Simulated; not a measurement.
# B₂Ge (triplet): PBE, r2SCAN, PBE0, B3LYP, wB97M-V, B2PLYP over vertical spin and charge gaps, cc-pVTZ, part 2 of 3

Gaussian basis; cc-pVTZ, all electrons in the functionals, frozen cores in the correlation of double hybrids and RPA. Earlier steps stand in the parts before.

## Step 16: PBE0, charge 1, quartet

Contents of in.yaml:

```yaml
crystal:
  periodic: [false, false, false]
  atoms:
    - {symbol: B, position_ang: [0.000000, 0.000000, -1.674700]}
    - {symbol: B, position_ang: [0.000000, 0.000000, -0.133200]}
    - {symbol: Ge, position_ang: [0.000000, 0.000000, 1.807900]}
basis:
  gaussian: {orbitals: cc-pVTZ}
total_charge: 1
magnetization: {spin_polarized: true, initial_magnetization: 3}
hamiltonian: {xc: {name: PBE0}}
output: {orbitals: {seedname: orbitals}}
```

Started as:

```
> dft run in.yaml --threads 2 --pin off --events-out ev --progress --plain --max-ram 24576MiB --backend cuda --devices 0, --max-vram 18GiB
```

Log, cut to the lines that bear on the results:

```text
Functional definition: PBE0
  name "PBE0"
  cite "Adamo & Barone, J. Chem. Phys. 110, 6158 (1999) doi:10.1063/1.478522"
  cite "Perdew, Burke & Ernzerhof, Phys. Rev. Lett. 77, 3865 (1996) doi:10.1103/PhysRevLett.77.3865"
  parent pbe
[...]
838 factors; their error is unknown
[...]
mean field -57848.73963666 eV, -2125.9019703631 hartree, gradient 3.2e-5 eV, S^2 3.754428; 3 other end points of the search recorded, 0 dependent functions left out
reference -57848.73966538 eV, -2125.9019714186 hartree; 22, 19 occupied and 81, 84 virtual orbitals, 838 factors
Total energy: -57848.73966538 eV, -2125.9019714186 hartree
```

It took 10 s on 1 × H100 (card shared with other runs) with 2 threads of AMD EPYC 7R13, shared host; peak host memory 0.78 GiB.

From the report: ⟨S²⟩ of the determinant 3.754 (pure quartet: 3.75).

From charge 0, triplet: +182.7 kcal/mol.

The fields below are evaluated on a grid from the run's orbitals.

Frontier orbitals at PBE0/cc-pVTZ (alpha spin), with the share of their density that lies nearest to each atom:

| orbital | energy (eV) | lies on |
| --- | --- | --- |
| HOMO-1 | -13.22 | B2 53 %; B1 29 %; Ge3 17 % |
| HOMO | -13.22 | B2 53 %; B1 29 %; Ge3 17 % |
| LUMO | -9.14 | Ge3 60 %; B1 33 %; B2 7 % |

ELF in a plane through or near 3 of the atoms.

Ten even steps from '0' (0.00) to '9' (0.98):
```
0000000000000000000000000000
0000000000000000000000000000
0000000000001111000013320000
0000012111122222100136764000
0000133222233333211247886100
0002566544554456422358999400
0005888755776567632238999720
0017999745896468621225899940
0028999312793138624652799961
0039999196493837527462699961
0039999197493937527352699961
0028999301793028625752799961
0017999735886368621225899940
0005888755776567632237999720
0002566544554456422358999400
0000133222233333211247886100
0000012111122222100136664000
0000000000001111000013320000
0000000000000000000000000000
0000000000000000000000000000
```
The map spans 8.8 Å across and 5.2 Å up, centred on the molecule. Atoms in the plane (x, y in Å): B1 (-1.7, 0.0), B2 (-0.1, 0.0), Ge3 (1.8, 0.0).

On the surface of density 0.002 e/bohr³ the electrostatic potential runs from 4.61 V near B1 to 7.48 V near Ge3.

The spin density lies nearest to B1, B2 about 44 % each; Ge3 12 %.

## Step 17: B3LYP, charge 0, triplet

in.yaml: that of step 16 with these lines changed.

```diff
@@ -8,5 +8,3 @@
   gaussian: {orbitals: cc-pVTZ}
-total_charge: 1
-magnetization: {spin_polarized: true, initial_magnetization: 3}
-hamiltonian: {xc: {name: PBE0}}
-output: {orbitals: {seedname: orbitals}}
+magnetization: {spin_polarized: true, initial_magnetization: 2}
+hamiltonian: {xc: {name: B3LYP}}
```

Launched as before.

Log, cut to the lines that bear on the results:

```text
Functional definition: B3LYP
  name "B3LYP"
  cite "Stephens, Devlin, Chabalowski & Frisch, J. Phys. Chem. 98, 11623 (1994) doi:10.1021/j100096a001"
  cite "Becke, Phys. Rev. A 38, 3098 (1988) doi:10.1103/PhysRevA.38.3098"
  cite "Lee, Yang & Parr, Phys. Rev. B 37, 785 (1988) doi:10.1103/PhysRevB.37.785"
  cite "Vosko, Wilk & Nusair, Can. J. Phys. 58, 1200 (1980) doi:10.1139/p80-159"
[...]
838 factors; their error is unknown
[...]
mean field -57867.25609065 eV, -2126.5824374964 hartree, gradient 2.7e-5 eV, S^2 2.123508; 5 other end points of the search recorded, 0 dependent functions left out
reference -57867.25628802 eV, -2126.5824447497 hartree; 22, 20 occupied and 81, 83 virtual orbitals, 838 factors
Total energy: -57867.25628802 eV, -2126.5824447497 hartree
```

It took 10 s on 1 × H100 (card shared with other runs) with 2 threads of AMD EPYC 7R13, shared host; peak host memory 0.78 GiB.

From the report: ⟨S²⟩ of the determinant 2.124 (pure triplet: 2.00).

## Step 18: B3LYP, charge 0, singlet

in.yaml: that of step 17 with these lines changed.

```diff
@@ -8,3 +8,3 @@
   gaussian: {orbitals: cc-pVTZ}
-magnetization: {spin_polarized: true, initial_magnetization: 2}
+magnetization: {spin_polarized: true, initial_magnetization: 0}
 hamiltonian: {xc: {name: B3LYP}}
```

Started as:

```
> dft run in.yaml --threads 1 --pin off --events-out ev --progress --plain --max-ram 4096MiB --backend cpu
```

Log, cut to the lines that bear on the results:

```text
Functional definition: B3LYP
  name "B3LYP"
  cite "Stephens, Devlin, Chabalowski & Frisch, J. Phys. Chem. 98, 11623 (1994) doi:10.1021/j100096a001"
  cite "Becke, Phys. Rev. A 38, 3098 (1988) doi:10.1103/PhysRevA.38.3098"
  cite "Lee, Yang & Parr, Phys. Rev. B 37, 785 (1988) doi:10.1103/PhysRevB.37.785"
  cite "Vosko, Wilk & Nusair, Can. J. Phys. 58, 1200 (1980) doi:10.1139/p80-159"
[...]
838 factors; their error is unknown
[...]
mean field -57867.11162342 eV, -2126.5771284235 hartree, gradient 9.6e-6 eV, S^2 1.101887; 16 other end points of the search recorded, 0 dependent functions left out
reference -57867.11181786 eV, -2126.5771355692 hartree; 21, 21 occupied and 82, 82 virtual orbitals, 838 factors
Total energy: -57867.11181786 eV, -2126.5771355692 hartree
```

Run time: 34 s. Hardware: 1 thread of AMD EPYC 7R13, shared host; peak memory 0.34 GiB.

From the report: ⟨S²⟩ of the determinant 1.102 (pure singlet: 0.00). The determinant is far from a pure spin state, so its energy mixes those of several spin states (harmless only where they are near-degenerate, as at dissociation).

From charge 0, triplet: +3.3 kcal/mol.

## Step 19: B3LYP, charge 0, quintet

in.yaml: that of step 18 with these lines changed.

```diff
@@ -8,3 +8,3 @@
   gaussian: {orbitals: cc-pVTZ}
-magnetization: {spin_polarized: true, initial_magnetization: 0}
+magnetization: {spin_polarized: true, initial_magnetization: 4}
 hamiltonian: {xc: {name: B3LYP}}
```

Started as:

```
> dft run in.yaml --threads 2 --pin off --events-out ev --progress --plain --max-ram 24576MiB --backend cuda --devices 0, --max-vram 18GiB
```

Log, cut to the lines that bear on the results:

```text
Functional definition: B3LYP
  name "B3LYP"
  cite "Stephens, Devlin, Chabalowski & Frisch, J. Phys. Chem. 98, 11623 (1994) doi:10.1021/j100096a001"
  cite "Becke, Phys. Rev. A 38, 3098 (1988) doi:10.1103/PhysRevA.38.3098"
  cite "Lee, Yang & Parr, Phys. Rev. B 37, 785 (1988) doi:10.1103/PhysRevB.37.785"
  cite "Vosko, Wilk & Nusair, Can. J. Phys. 58, 1200 (1980) doi:10.1139/p80-159"
[...]
838 factors; their error is unknown
[...]
mean field -57866.26122514 eV, -2126.5458768633 hartree, gradient 2.0e-5 eV, S^2 6.004656; 2 other end points of the search recorded, 0 dependent functions left out
reference -57866.26142097 eV, -2126.5458840599 hartree; 23, 19 occupied and 80, 84 virtual orbitals, 838 factors
Total energy: -57866.26142097 eV, -2126.5458840599 hartree
```

Run time: 10 s. Hardware: 1 × H100 (card shared with other runs) with 2 threads of AMD EPYC 7R13, shared host; peak host memory 0.78 GiB.

From the report: ⟨S²⟩ of the determinant 6.005 (pure quintet: 6.00).

From charge 0, triplet: +22.9 kcal/mol.

## Step 20: B3LYP, charge 1, doublet

in.yaml: that of step 19 with these lines changed.

```diff
@@ -8,3 +8,4 @@
   gaussian: {orbitals: cc-pVTZ}
-magnetization: {spin_polarized: true, initial_magnetization: 4}
+total_charge: 1
+magnetization: {spin_polarized: true, initial_magnetization: 1}
 hamiltonian: {xc: {name: B3LYP}}
```

Same command.

Log, cut to the lines that bear on the results:

```text
Functional definition: B3LYP
  name "B3LYP"
  cite "Stephens, Devlin, Chabalowski & Frisch, J. Phys. Chem. 98, 11623 (1994) doi:10.1021/j100096a001"
  cite "Becke, Phys. Rev. A 38, 3098 (1988) doi:10.1103/PhysRevA.38.3098"
  cite "Lee, Yang & Parr, Phys. Rev. B 37, 785 (1988) doi:10.1103/PhysRevB.37.785"
  cite "Vosko, Wilk & Nusair, Can. J. Phys. 58, 1200 (1980) doi:10.1139/p80-159"
[...]
838 factors; their error is unknown
[...]
mean field -57858.97331354 eV, -2126.2780510519 hartree, gradient 1.5e-5 eV, S^2 1.755027; 11 other end points of the search recorded, 0 dependent functions left out
reference -57858.97351565 eV, -2126.2780584795 hartree; 21, 20 occupied and 82, 83 virtual orbitals, 838 factors
Total energy: -57858.97351565 eV, -2126.2780584795 hartree
```

Wall time 15 s (1 × H100 (card shared with other runs) with 2 threads of AMD EPYC 7R13, shared host); peak host memory 0.79 GiB.

From the report: ⟨S²⟩ of the determinant 1.755 (pure doublet: 0.75). The determinant is far from a pure spin state, so its energy mixes those of several spin states (harmless only where they are near-degenerate, as at dissociation).

From charge 0, triplet: +191.0 kcal/mol.

## Step 21: B3LYP, charge 1, quartet

in.yaml: that of step 20 with these lines changed.

```diff
@@ -9,3 +9,3 @@
 total_charge: 1
-magnetization: {spin_polarized: true, initial_magnetization: 1}
+magnetization: {spin_polarized: true, initial_magnetization: 3}
 hamiltonian: {xc: {name: B3LYP}}
```

The command is unchanged.

Log, cut to the lines that bear on the results:

```text
Functional definition: B3LYP
  name "B3LYP"
  cite "Stephens, Devlin, Chabalowski & Frisch, J. Phys. Chem. 98, 11623 (1994) doi:10.1021/j100096a001"
  cite "Becke, Phys. Rev. A 38, 3098 (1988) doi:10.1103/PhysRevA.38.3098"
  cite "Lee, Yang & Parr, Phys. Rev. B 37, 785 (1988) doi:10.1103/PhysRevB.37.785"
  cite "Vosko, Wilk & Nusair, Can. J. Phys. 58, 1200 (1980) doi:10.1139/p80-159"
[...]
838 factors; their error is unknown
[...]
mean field -57859.26486605 eV, -2126.2887654091 hartree, gradient 2.2e-5 eV, S^2 3.753190; 3 other end points of the search recorded, 0 dependent functions left out
reference -57859.26507073 eV, -2126.2887729310 hartree; 22, 19 occupied and 81, 84 virtual orbitals, 838 factors
Total energy: -57859.26507073 eV, -2126.2887729310 hartree
```

Run time: 10 s. Hardware: 1 × H100 (card shared with other runs) with 2 threads of AMD EPYC 7R13, shared host; peak host memory 0.78 GiB.

From the report: ⟨S²⟩ of the determinant 3.753 (pure quartet: 3.75).

From charge 0, triplet: +184.3 kcal/mol.

## Step 22: wB97M-V, charge 0, triplet

in.yaml: that of step 21 with these lines changed.

```diff
@@ -8,4 +8,4 @@
   gaussian: {orbitals: cc-pVTZ}
-total_charge: 1
-magnetization: {spin_polarized: true, initial_magnetization: 3}
-hamiltonian: {xc: {name: B3LYP}}
+magnetization: {spin_polarized: true, initial_magnetization: 2}
+hamiltonian: {xc: {name: wB97M-V}}
+output: {orbitals: {seedname: orbitals}}
```

Launched as before.

Log, cut to the lines that bear on the results:

```text
Functional definition: wB97M-V
  name "wB97M-V"
  cite "Mardirossian & Head-Gordon, J. Chem. Phys. 144, 214110 (2016) doi:10.1063/1.4952647"
  cite "Becke, J. Chem. Phys. 107, 8554 (1997) doi:10.1063/1.475007"
  cite "Vydrov & Van Voorhis, J. Chem. Phys. 133, 244103 (2010) doi:10.1063/1.3521275"
  # Of w^i u^j: cxij and so on, Table III.
[...]
  gx(w, u) = 1 - cx + cx01*u + cx10*w
[...]
      + integral(e_c_pw_mod_opposite_spin*gos(b97_w_opposite, b97_u_opposite)) + vv10(b, c)
831 factors; their error is unknown
149 factors; integrals over basis functions are off by at most 1.2e-4 eV
[...]
mean field -57861.92867820 eV, -2126.3866587001 hartree, gradient 5.6e-5 eV, S^2 2.391471; 5 other end points of the search recorded, 0 dependent functions left out
reference -57861.92871192 eV, -2126.3866599392 hartree; 22, 20 occupied and 81, 83 virtual orbitals, 831 factors
Total energy: -57861.92871192 eV, -2126.3866599392 hartree
```

Wall time 12 s (1 × H100 (card shared with other runs) with 2 threads of AMD EPYC 7R13, shared host); peak host memory 0.84 GiB.

From the report: ⟨S²⟩ of the determinant 2.391 (pure triplet: 2.00).

## Step 23: wB97M-V, charge 0, singlet

in.yaml: that of step 22 with these lines changed.

```diff
@@ -8,3 +8,3 @@
   gaussian: {orbitals: cc-pVTZ}
-magnetization: {spin_polarized: true, initial_magnetization: 2}
+magnetization: {spin_polarized: true, initial_magnetization: 0}
 hamiltonian: {xc: {name: wB97M-V}}
```

Started as:

```
> dft run in.yaml --threads 1 --pin off --events-out ev --progress --plain --max-ram 4096MiB --backend cpu
```

Log, cut to the lines that bear on the results:

```text
Functional definition: wB97M-V
  name "wB97M-V"
  cite "Mardirossian & Head-Gordon, J. Chem. Phys. 144, 214110 (2016) doi:10.1063/1.4952647"
  cite "Becke, J. Chem. Phys. 107, 8554 (1997) doi:10.1063/1.475007"
  cite "Vydrov & Van Voorhis, J. Chem. Phys. 133, 244103 (2010) doi:10.1063/1.3521275"
  # Of w^i u^j: cxij and so on, Table III.
[...]
  gx(w, u) = 1 - cx + cx01*u + cx10*w
[...]
      + integral(e_c_pw_mod_opposite_spin*gos(b97_w_opposite, b97_u_opposite)) + vv10(b, c)
831 factors; their error is unknown
149 factors; integrals over basis functions are off by at most 1.2e-4 eV
[...]
mean field -57861.65035052 eV, -2126.3764303463 hartree, gradient 3.4e-5 eV, S^2 1.251592; 10 other end points of the search recorded, 0 dependent functions left out
reference -57861.65038438 eV, -2126.3764315909 hartree; 21, 21 occupied and 82, 82 virtual orbitals, 831 factors
Total energy: -57861.65038438 eV, -2126.3764315909 hartree
```

Run time: 69 s. Hardware: 1 thread of AMD EPYC 7R13, shared host; peak memory 0.45 GiB.

From the report: ⟨S²⟩ of the determinant 1.252 (pure singlet: 0.00). The determinant is far from a pure spin state, so its energy mixes those of several spin states (harmless only where they are near-degenerate, as at dissociation).

From charge 0, triplet: +6.4 kcal/mol.

## Step 24: wB97M-V, charge 0, quintet

in.yaml: that of step 23 with these lines changed.

```diff
@@ -8,4 +8,4 @@
   gaussian: {orbitals: cc-pVTZ}
-magnetization: {spin_polarized: true, initial_magnetization: 0}
+magnetization: {spin_polarized: true, initial_magnetization: 4}
 hamiltonian: {xc: {name: wB97M-V}}
-output: {orbitals: {seedname: orbitals}}
+output: {forces: true, orbitals: {seedname: orbitals}}
```

Started as:

```
> dft run in.yaml --threads 2 --pin off --events-out ev --progress --plain --max-ram 24576MiB --backend cuda --devices 0, --max-vram 18GiB
```

Log:

```text
Functional definition: wB97M-V
  name "wB97M-V"
  cite "Mardirossian & Head-Gordon, J. Chem. Phys. 144, 214110 (2016) doi:10.1063/1.4952647"
  cite "Becke, J. Chem. Phys. 107, 8554 (1997) doi:10.1063/1.475007"
  cite "Vydrov & Van Voorhis, J. Chem. Phys. 133, 244103 (2010) doi:10.1063/1.3521275"
  # Of w^i u^j: cxij and so on, Table III.
  parameter omega = 0.3/bohr
  parameter cx = 0.15
  parameter cx01 = 1.007
  parameter cx10 = 0.259
  parameter css00 = 0.443
  parameter css04 = -1.437
  parameter css10 = -4.535
  parameter css20 = -3.390
  parameter css43 = 4.278
  parameter cos00 = 1.000
  parameter cos10 = 1.358
  parameter cos20 = 2.924
  parameter cos21 = -8.812
  parameter cos60 = -1.390
  parameter cos61 = 9.142
  parameter b = 6.0
  parameter c = 0.01
  gx(w, u) = 1 - cx + cx01*u + cx10*w
  gss(w, u) = css00 + css04*u^4 + css10*w + css20*w^2 + css43*w^4*u^3
  gos(w, u) = cos00 + cos10*w + (cos20 + cos21*u)*w^2 + (cos60 + cos61*u)*w^6
  exchange = spin_sum(e_x_unif_sr(omega)*gx(b97_w, b97_u_x)) + cx*exact_x_sr(omega) + exact_x_lr(omega)
  correlation = spin_sum(e_c_pw_mod_same_spin*gss(b97_w, b97_u_same))
      + integral(e_c_pw_mod_opposite_spin*gos(b97_w_opposite, b97_u_opposite)) + vv10(b, c)
831 factors; their error is unknown
149 factors; integrals over basis functions are off by at most 1.2e-4 eV
mean field evaluation 1: about -57859.6480 eV, gradient 1.2e1 eV
mean field evaluation 2: about -57860.4122 eV, gradient 8.0e0 eV
mean field evaluation 4: about -57860.9420 eV, gradient 1.3e0 eV
mean field evaluation 8: about -57861.0297 eV, gradient 1.1e-1 eV
mean field evaluation 16: about -57861.1492 eV, gradient 5.9e-4 eV
mean field -57861.14923050 eV, -2126.3580145253 hartree, gradient 5.8e-5 eV, S^2 6.003646; 1 other end points of the search recorded, 0 dependent functions left out
the calculation of the forces begins
reference -57861.14926357 eV, -2126.3580157406 hartree; 23, 19 occupied and 80, 84 virtual orbitals, 831 factors
Total energy: -57861.14926357 eV, -2126.3580157406 hartree
Atom 0 at     0.000000     0.000000    -1.674700 Å, force    -0.000000     0.000000    -0.590383 eV/Å
Atom 1 at     0.000000     0.000000    -0.133200 Å, force     0.000000    -0.000000    -1.241390 eV/Å
Atom 2 at     0.000000     0.000000     1.807900 Å, force    -0.000000     0.000000     1.831773 eV/Å
Dipole moment:    -0.000000     0.000000    -0.002819 e Å
```

Run time: 8 s. Hardware: 1 × H100 (card shared with other runs) with 2 threads of AMD EPYC 7R13, shared host; peak host memory 0.84 GiB.

From the report: ⟨S²⟩ of the determinant 6.004 (pure quintet: 6.00).

From charge 0, triplet: +18.0 kcal/mol.

## Step 25: wB97M-V, charge 1, doublet

in.yaml: that of step 24 with these lines changed.

```diff
@@ -8,4 +8,5 @@
   gaussian: {orbitals: cc-pVTZ}
-magnetization: {spin_polarized: true, initial_magnetization: 4}
+total_charge: 1
+magnetization: {spin_polarized: true, initial_magnetization: 1}
 hamiltonian: {xc: {name: wB97M-V}}
-output: {forces: true, orbitals: {seedname: orbitals}}
+output: {orbitals: {seedname: orbitals}}
```

Launched as before.

Log, cut to the lines that bear on the results:

```text
Functional definition: wB97M-V
  name "wB97M-V"
  cite "Mardirossian & Head-Gordon, J. Chem. Phys. 144, 214110 (2016) doi:10.1063/1.4952647"
  cite "Becke, J. Chem. Phys. 107, 8554 (1997) doi:10.1063/1.475007"
  cite "Vydrov & Van Voorhis, J. Chem. Phys. 133, 244103 (2010) doi:10.1063/1.3521275"
  # Of w^i u^j: cxij and so on, Table III.
[...]
  gx(w, u) = 1 - cx + cx01*u + cx10*w
[...]
      + integral(e_c_pw_mod_opposite_spin*gos(b97_w_opposite, b97_u_opposite)) + vv10(b, c)
831 factors; their error is unknown
149 factors; integrals over basis functions are off by at most 1.2e-4 eV
[...]
mean field -57853.74668961 eV, -2126.0859761651 hartree, gradient 1.7e-5 eV, S^2 1.754132; 7 other end points of the search recorded, 0 dependent functions left out
reference -57853.74672741 eV, -2126.0859775544 hartree; 21, 20 occupied and 82, 83 virtual orbitals, 831 factors
Total energy: -57853.74672741 eV, -2126.0859775544 hartree
```

It took 20 s on 1 × H100 (card shared with other runs) with 2 threads of AMD EPYC 7R13, shared host; peak host memory 0.86 GiB.

From the report: ⟨S²⟩ of the determinant 1.754 (pure doublet: 0.75). The determinant is far from a pure spin state, so its energy mixes those of several spin states (harmless only where they are near-degenerate, as at dissociation).

From charge 0, triplet: +188.7 kcal/mol.

## Step 26: wB97M-V, charge 1, quartet

in.yaml: that of step 25 with these lines changed.

```diff
@@ -9,3 +9,3 @@
 total_charge: 1
-magnetization: {spin_polarized: true, initial_magnetization: 1}
+magnetization: {spin_polarized: true, initial_magnetization: 3}
 hamiltonian: {xc: {name: wB97M-V}}
```

Launched as before.

Log, cut to the lines that bear on the results:

```text
Functional definition: wB97M-V
  name "wB97M-V"
  cite "Mardirossian & Head-Gordon, J. Chem. Phys. 144, 214110 (2016) doi:10.1063/1.4952647"
  cite "Becke, J. Chem. Phys. 107, 8554 (1997) doi:10.1063/1.475007"
  cite "Vydrov & Van Voorhis, J. Chem. Phys. 133, 244103 (2010) doi:10.1063/1.3521275"
  # Of w^i u^j: cxij and so on, Table III.
[...]
  gx(w, u) = 1 - cx + cx01*u + cx10*w
[...]
      + integral(e_c_pw_mod_opposite_spin*gos(b97_w_opposite, b97_u_opposite)) + vv10(b, c)
831 factors; their error is unknown
149 factors; integrals over basis functions are off by at most 1.2e-4 eV
[...]
mean field -57854.16883905 eV, -2126.1014898710 hartree, gradient 6.1e-5 eV, S^2 3.752146; 2 other end points of the search recorded, 0 dependent functions left out
reference -57854.16887663 eV, -2126.1014912519 hartree; 22, 19 occupied and 81, 84 virtual orbitals, 831 factors
Total energy: -57854.16887663 eV, -2126.1014912519 hartree
```

It took 11 s on 1 × H100 (card shared with other runs) with 2 threads of AMD EPYC 7R13, shared host; peak host memory 0.84 GiB.

From the report: ⟨S²⟩ of the determinant 3.752 (pure quartet: 3.75).

From charge 0, triplet: +178.9 kcal/mol.

## Step 27: B2PLYP, charge 0, triplet

Contents of in.yaml:

```yaml
crystal:
  periodic: [false, false, false]
  atoms:
    - {symbol: B, position_ang: [0.000000, 0.000000, -1.674700]}
    - {symbol: B, position_ang: [0.000000, 0.000000, -0.133200]}
    - {symbol: Ge, position_ang: [0.000000, 0.000000, 1.807900]}
basis:
  gaussian: {orbitals: cc-pVTZ}
magnetization: {spin_polarized: true, initial_magnetization: 2}
hamiltonian: {xc: {name: B2PLYP}}
correlation: {electrons: outside_noble_gas}
```

The command is unchanged.

Log, cut to the lines that bear on the results:

```text
Functional definition: B2PLYP
  name "B2PLYP"
  cite "Grimme, J. Chem. Phys. 124, 034108 (2006) doi:10.1063/1.2148954"
  cite "Becke, Phys. Rev. A 38, 3098 (1988) doi:10.1103/PhysRevA.38.3098"
  cite "Lee, Yang & Parr, Phys. Rev. B 37, 785 (1988) doi:10.1103/PhysRevB.37.785"
[...]
647 factors; integrals over basis functions are off by at most 9.7e-4 eV
[...]
mean field -57851.07808981 eV, -2125.9879069313 hartree, gradient 6.1e-6 eV, S^2 2.478244; 10 other end points of the search recorded, 0 dependent functions left out
16 core orbitals not correlated: weight in the atoms' cores, before any rotation towards them, 0.999 or more for the frozen orbitals, at most 0.000 for the correlated occupied ones
reference -57851.07821660 eV, -2125.9879115907 hartree; 6, 4 occupied and 81, 83 virtual orbitals, 647 factors
second order -7.29046443 eV of doubles, -0.00000000 eV of singles
Total energy: -57853.04664199 eV, -2126.0602498897 hartree
```

Run time: 10 s. Hardware: 1 × H100 (card shared with other runs) with 2 threads of AMD EPYC 7R13, shared host; peak host memory 0.77 GiB.

From the report: ⟨S²⟩ of the determinant 2.478 (pure triplet: 2.00).

[end of part 2 of 3]
